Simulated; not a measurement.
# A bilayer of two SnO sheets: a line through an energy map, part 2 of 2

How does the energy of a bilayer of two SnO sheets (8 atoms in the cell) vary with distance between the facing planes of atoms, at slide of the upper layer along the diagonal of the surface cell, from Sn5 above Sn4 = 2.03 Å?

DFT PBE+D3(BJ), scalar-relativistic, plane waves, PAW. The steps go on from the part before.

## 4. Point (2.03 Å, 3.77 Å)

File input.yaml:

```yaml
crystal:
  lattice:
    - [3.8205591864, -1.44263e-05, 0.0]
    - [1.45052e-05, 3.8205591864, 0.0]
    - [0.0, 0.0, 22.2281054423]
  atoms:
    - { symbol: Sn, position: [0.7499972411, 0.2500027589, 0.2024464033] }
    - { symbol: O, position: [0.2499972411, 0.2500027589, 0.2556235112] }
    - { symbol: O, position: [0.7499972411, 0.7500027589, 0.2556235112] }
    - { symbol: Sn, position: [0.2499972411, 0.7500027589, 0.3088006191] }
    - { symbol: Sn, position: [0.6249972411, 1.1250027589, 0.478405717] }
    - { symbol: O, position: [0.1249972411, 1.1250027589, 0.5315828248] }
    - { symbol: O, position: [0.6249972411, 1.6250027589, 0.5315828248] }
    - { symbol: Sn, position: [0.1249972411, 1.6250027589, 0.5847599327] }
basis:
  ecutwfc: 420
kpoints:
  mp_grid: { grid: [7, 7, 1] }
hamiltonian:
  xc: pbe
  dispersion: d3bj
scf:
  occupations: { method: gaussian, width: 0.05 }
output:
  forces: true
  eigenvalues: true
efield:
  axis: 3
  dipole_correction: true
  ramp_width: 0.04
```

Command:

```
$ dft run input.yaml --threads 2 --pin off --max-ram 6144MiB --backend cpu --events-out ev --progress --plain --runs-dir out
```

Output, shortened:

```text
Warning: RAYON_NUM_THREADS=2 ignored (pool sized by the plan → 2); use --threads N
[...]
Pseudopotentials: kind: paw
Pseudopotential: Sn, paw, valence charge 14, recommended cutoff 420 eV (normal), Sn.paw
Pseudopotential: O, paw, valence charge 6, recommended cutoff 420 eV (normal), O.paw
Functional definition: PBE
[...]
Crystal: 8 atoms, lattice volume = 324.456 Å³
Basis set: ecut = 420 eV, 6355 PW (Γ), exchange–correlation on 54×54×300 points (8 copies of the dense FFT grid, shifted against one another)
Bands: 48, of which v1, the nominal top of the filled ones, is band 40 counted from 1 (39 counted from 0)
Symmetry: 2 space group operations
k-points: 16 of 49 (time reversal used)
[...]
SCF converged after 8 iterations
Free energy (F): -26367.851278 eV
[...]
E sigma→0 (E₀):  -26367.851278 eV
Fermi energy:    2.280756 eV
Dipole field:    D = -0.000001 V/Å  (p = -0.000003 e·Å, saw-weighted, corrected)
Work function:   Φ+ = 3.8496 eV   Φ− = 3.8496 eV
Levels:          The Fermi level and band energies are counted from a zero that moves with the ramp; work functions are not
[...]
--- Forces (eV/Å), atoms counted from 1 ---
  atom   1  Sn    -0.00453433    -0.00453429     0.02681732
  atom   2  O      0.00890709    -0.02551421     0.01776618
  atom   3  O     -0.02551414     0.00890728     0.01776618
  atom   4  Sn    -0.02203127    -0.02203111     0.07453253
  atom   5  Sn     0.02203078     0.02203061    -0.07454824
  atom   6  O      0.02551458    -0.00890752    -0.01776779
  atom   7  O     -0.00890733     0.02551465    -0.01776779
  atom   8  Sn     0.00453426     0.00453423    -0.02680229
[...]
--- Band table (eV; the first three rows and the last of 16) ---
[...]
```

It took 6.8 s on 2 threads of Intel Xeon 6975P-C (Granite Rapids), shared host; peak memory 0.61 GiB.

Read from this run: gap on the mesh 2.39 eV; ionisation potential 5.04 eV; electron affinity 2.66 eV.

Energy on the map's scale: −250 mJ/m².

## 5. Point (2.03 Å, 4.02 Å)

Edit input.yaml of step 4 so:

```diff
@@ -10,6 +10,6 @@
     - { symbol: Sn, position: [0.2499972411, 0.7500027589, 0.3088006191] }
-    - { symbol: Sn, position: [0.6249972411, 1.1250027589, 0.478405717] }
-    - { symbol: O, position: [0.1249972411, 1.1250027589, 0.5315828248] }
-    - { symbol: O, position: [0.6249972411, 1.6250027589, 0.5315828248] }
-    - { symbol: Sn, position: [0.1249972411, 1.6250027589, 0.5847599327] }
+    - { symbol: Sn, position: [0.6249972411, 1.1250027589, 0.4896527394] }
+    - { symbol: O, position: [0.1249972411, 1.1250027589, 0.5428298472] }
+    - { symbol: O, position: [0.6249972411, 1.6250027589, 0.5428298472] }
+    - { symbol: Sn, position: [0.1249972411, 1.6250027589, 0.5960069551] }
 basis:
```

Command:

```
$ dft run input.yaml --threads 2 --pin off --max-ram 6144MiB --backend cpu --events-out ev --progress --plain --runs-dir out
```

Output, shortened:

```text
Warning: RAYON_NUM_THREADS=2 ignored (pool sized by the plan → 2); use --threads N
[...]
[... 4 set-up lines as earlier in the session ...]
[...]
Crystal: 8 atoms, lattice volume = 324.456 Å³
Basis set: ecut = 420 eV, 6355 PW (Γ), exchange–correlation on 54×54×300 points (8 copies of the dense FFT grid, shifted against one another)
Bands: 48, of which v1, the nominal top of the filled ones, is band 40 counted from 1 (39 counted from 0)
[... 1 set-up line as earlier in the session ...]
k-points: 16 of 49 (time reversal used)
[...]
SCF converged after 8 iterations
Free energy (F): -26367.818310 eV
[...]
E sigma→0 (E₀):  -26367.818310 eV
Fermi energy:    2.288174 eV
Dipole field:    D = -0.000009 V/Å  (p = -0.000016 e·Å, saw-weighted, corrected)
Work function:   Φ+ = 3.8443 eV   Φ− = 3.8442 eV
Levels:          The Fermi level and band energies are counted from a zero that moves with the ramp; work functions are not
[...]
--- Forces (eV/Å), atoms counted from 1 ---
  atom   1  Sn    -0.00285410    -0.00285408     0.02064842
  atom   2  O      0.00555186    -0.01578462     0.01325904
  atom   3  O     -0.01578457     0.00555198     0.01325904
  atom   4  Sn    -0.01249551    -0.01249542     0.07886608
  atom   5  Sn     0.01249477     0.01249468    -0.07890886
  atom   6  O      0.01578530    -0.00555204    -0.01324470
  atom   7  O     -0.00555192     0.01578535    -0.01324470
  atom   8  Sn     0.00285407     0.00285405    -0.02063361
[...]
--- Band table (eV; the first three rows and the last of 16) ---
[...]
```

Run time: 8 s. Hardware: 2 threads of Intel Xeon 6975P-C (Granite Rapids), shared host; peak memory 0.62 GiB.

Read from this run: gap on the mesh 2.55 eV; ionisation potential 5.12 eV; electron affinity 2.57 eV.

On the map this point reads −214 mJ/m².

## 6. Point (2.03 Å, 4.30 Å)

Edit input.yaml of step 5 so:

```diff
@@ -10,6 +10,6 @@
     - { symbol: Sn, position: [0.2499972411, 0.7500027589, 0.3088006191] }
-    - { symbol: Sn, position: [0.6249972411, 1.1250027589, 0.4896527394] }
-    - { symbol: O, position: [0.1249972411, 1.1250027589, 0.5428298472] }
-    - { symbol: O, position: [0.6249972411, 1.6250027589, 0.5428298472] }
-    - { symbol: Sn, position: [0.1249972411, 1.6250027589, 0.5960069551] }
+    - { symbol: Sn, position: [0.6249972411, 1.1250027589, 0.5022494045] }
+    - { symbol: O, position: [0.1249972411, 1.1250027589, 0.5554265123] }
+    - { symbol: O, position: [0.6249972411, 1.6250027589, 0.5554265123] }
+    - { symbol: Sn, position: [0.1249972411, 1.6250027589, 0.6086036202] }
 basis:
```

Command:

```
$ dft run input.yaml --threads 2 --pin off --max-ram 6144MiB --backend cpu --events-out ev --progress --plain --runs-dir out
```

Output, shortened:

```text
Warning: RAYON_NUM_THREADS=2 ignored (pool sized by the plan → 2); use --threads N
[...]
[... 4 set-up lines as earlier in the session ...]
[...]
Crystal: 8 atoms, lattice volume = 324.456 Å³
Basis set: ecut = 420 eV, 6355 PW (Γ), exchange–correlation on 54×54×300 points (8 copies of the dense FFT grid, shifted against one another)
Bands: 48, of which v1, the nominal top of the filled ones, is band 40 counted from 1 (39 counted from 0)
[... 1 set-up line as earlier in the session ...]
k-points: 16 of 49 (time reversal used)
[...]
SCF converged after 8 iterations
Free energy (F): -26367.785225 eV
[...]
E sigma→0 (E₀):  -26367.785225 eV
Fermi energy:    2.263305 eV
Dipole field:    D = -0.000004 V/Å  (p = -0.000007 e·Å, saw-weighted, corrected)
Work function:   Φ+ = 3.8711 eV   Φ− = 3.8711 eV
Levels:          The Fermi level and band energies are counted from a zero that moves with the ramp; work functions are not
[...]
--- Forces (eV/Å), atoms counted from 1 ---
  atom   1  Sn    -0.00164079    -0.00164078     0.01577386
  atom   2  O      0.00317084    -0.00899514     0.00924215
  atom   3  O     -0.00899512     0.00317090     0.00924215
  atom   4  Sn    -0.00621767    -0.00621762     0.07562979
  atom   5  Sn     0.00621753     0.00621748    -0.07564370
  atom   6  O      0.00899499    -0.00317095    -0.00923279
  atom   7  O     -0.00317088     0.00899501    -0.00923279
  atom   8  Sn     0.00164074     0.00164073    -0.01577568
[...]
--- Band table (eV; the first three rows and the last of 16) ---
[...]
```

Wall time 8.2 s (2 threads of Intel Xeon 6975P-C (Granite Rapids), shared host); peak memory 0.6 GiB.

This gives gap on the mesh 2.62 eV; ionisation potential 5.18 eV; electron affinity 2.56 eV.

Energy on the map's scale: −178 mJ/m².

## 7. Grid point (2.03 Å, 5.30 Å)

Edit input.yaml of step 6 so:

```diff
@@ -10,6 +10,6 @@
     - { symbol: Sn, position: [0.2499972411, 0.7500027589, 0.3088006191] }
-    - { symbol: Sn, position: [0.6249972411, 1.1250027589, 0.5022494045] }
-    - { symbol: O, position: [0.1249972411, 1.1250027589, 0.5554265123] }
-    - { symbol: O, position: [0.6249972411, 1.6250027589, 0.5554265123] }
-    - { symbol: Sn, position: [0.1249972411, 1.6250027589, 0.6086036202] }
+    - { symbol: Sn, position: [0.6249972411, 1.1250027589, 0.5472374941] }
+    - { symbol: O, position: [0.1249972411, 1.1250027589, 0.600414602] }
+    - { symbol: O, position: [0.6249972411, 1.6250027589, 0.600414602] }
+    - { symbol: Sn, position: [0.1249972411, 1.6250027589, 0.6535917098] }
 basis:
```

Command:

```
$ dft run input.yaml --threads 2 --pin off --max-ram 6144MiB --backend cpu --events-out ev --progress --plain --runs-dir out
```

Output, shortened:

```text
Warning: RAYON_NUM_THREADS=2 ignored (pool sized by the plan → 2); use --threads N
[...]
[... 4 set-up lines as earlier in the session ...]
[...]
Crystal: 8 atoms, lattice volume = 324.456 Å³
Basis set: ecut = 420 eV, 6355 PW (Γ), exchange–correlation on 54×54×300 points (8 copies of the dense FFT grid, shifted against one another)
Bands: 48, of which v1, the nominal top of the filled ones, is band 40 counted from 1 (39 counted from 0)
[... 1 set-up line as earlier in the session ...]
k-points: 16 of 49 (time reversal used)
[...]
SCF iter   1: F=—  HF=-26367.709855 eV  |F-HF|=—  |Δ(HF+E_count)|=         —  Δρ=2.88e-3  dr2=7.45e-2  ethr=1.77e-3  p=0.000 e·Å  D=9.47e-7 V/Å  ΔV_dip=-0.00 eV  dr2_dipole=1.21e-9  V_vac-E_F(+/−)=3.67/3.67 eV  ⟨swp⟩=7.4  Hψ=3068  notcnv=0
[...]
WARN: efield: at this solve's end the planar-averaged density reaches 1.06e-5 e/Å³ inside the ramp window [0.8630, 0.9930] (bound 1e-5 e/Å³), and -1.53e-6 e/Å³ on another of its planes; by the running means of the window's planes the mean density over a ramp is at most 1.00e-5 e/Å³, which [...]
SCF converged after 8 iterations
Free energy (F): -26367.705178 eV
[...]
E sigma→0 (E₀):  -26367.705178 eV
Fermi energy:    2.215345 eV
Dipole field:    D = -0.000004 V/Å  (p = -0.000007 e·Å, saw-weighted, corrected)
Work function:   Φ+ = 3.9244 eV   Φ− = 3.9243 eV
Levels:          The Fermi level and band energies are counted from a zero that moves with the ramp; work functions are not
[...]
--- Forces (eV/Å), atoms counted from 1 ---
  atom   1  Sn    -0.00021370    -0.00021370     0.00658610
  atom   2  O      0.00039274    -0.00115638     0.00244224
  atom   3  O     -0.00115637     0.00039275     0.00244224
  atom   4  Sn    -0.00019804    -0.00019804     0.04214718
  atom   5  Sn     0.00019808     0.00019808    -0.04214327
  atom   6  O      0.00115624    -0.00039281    -0.00243084
  atom   7  O     -0.00039280     0.00115625    -0.00243084
  atom   8  Sn     0.00021364     0.00021364    -0.00660835
[...]
--- Band table (eV; the first three rows and the last of 16) ---
[...]
```

It took 7.6 s on 2 threads of Intel Xeon 6975P-C (Granite Rapids), shared host; peak memory 0.61 GiB.

This gives gap on the mesh 2.80 eV; ionisation potential 5.32 eV; electron affinity 2.53 eV.

That is −90 mJ/m² from the zero.

## 8. The line in numbers

The summary covers parts 1 to 2.

| distance between the facing planes of atoms (Å) | step | energy (mJ/m²) | slope (mJ/m² per Å) | band gap on the k-mesh (eV) | binding energy against the separate layers (meV/Å²) |
| --- | --- | --- | --- | --- | --- |
| 3.50 | 3 | −291 | 154 | 2.17 | −18.2 |
| 3.77 | 4 | −250 | 150 | 2.39 | −15.6 |
| 4.02 | 5 | −214 | 138 | 2.55 | −13.3 |
| 4.30 | 6 | −178 | 121 | 2.62 | −11.1 |
| 4.70 | – | −135 | 93 | 2.70 | −8.4 |
| 5.30 | 7 | −90 | 59 | 2.80 | −5.6 |

Energies count from the two layers apart. Rows without a step come from runs not printed here or follow by symmetry. Slopes come from the forces (and the stress, where the cell changes), not from differences of energies.

**Reading.** Along this line the energy keeps falling to 3.50 Å, the edge of the range. The highest point computed, at 5.30 Å, lies 202 mJ/m² above the lowest. This is one cut through a surface in two coordinates; the map's lowest point lies off it.

The gaps are Kohn-Sham values of a semilocal functional, not quasiparticle or optical gaps. Such gaps usually fall short of the measured ones.
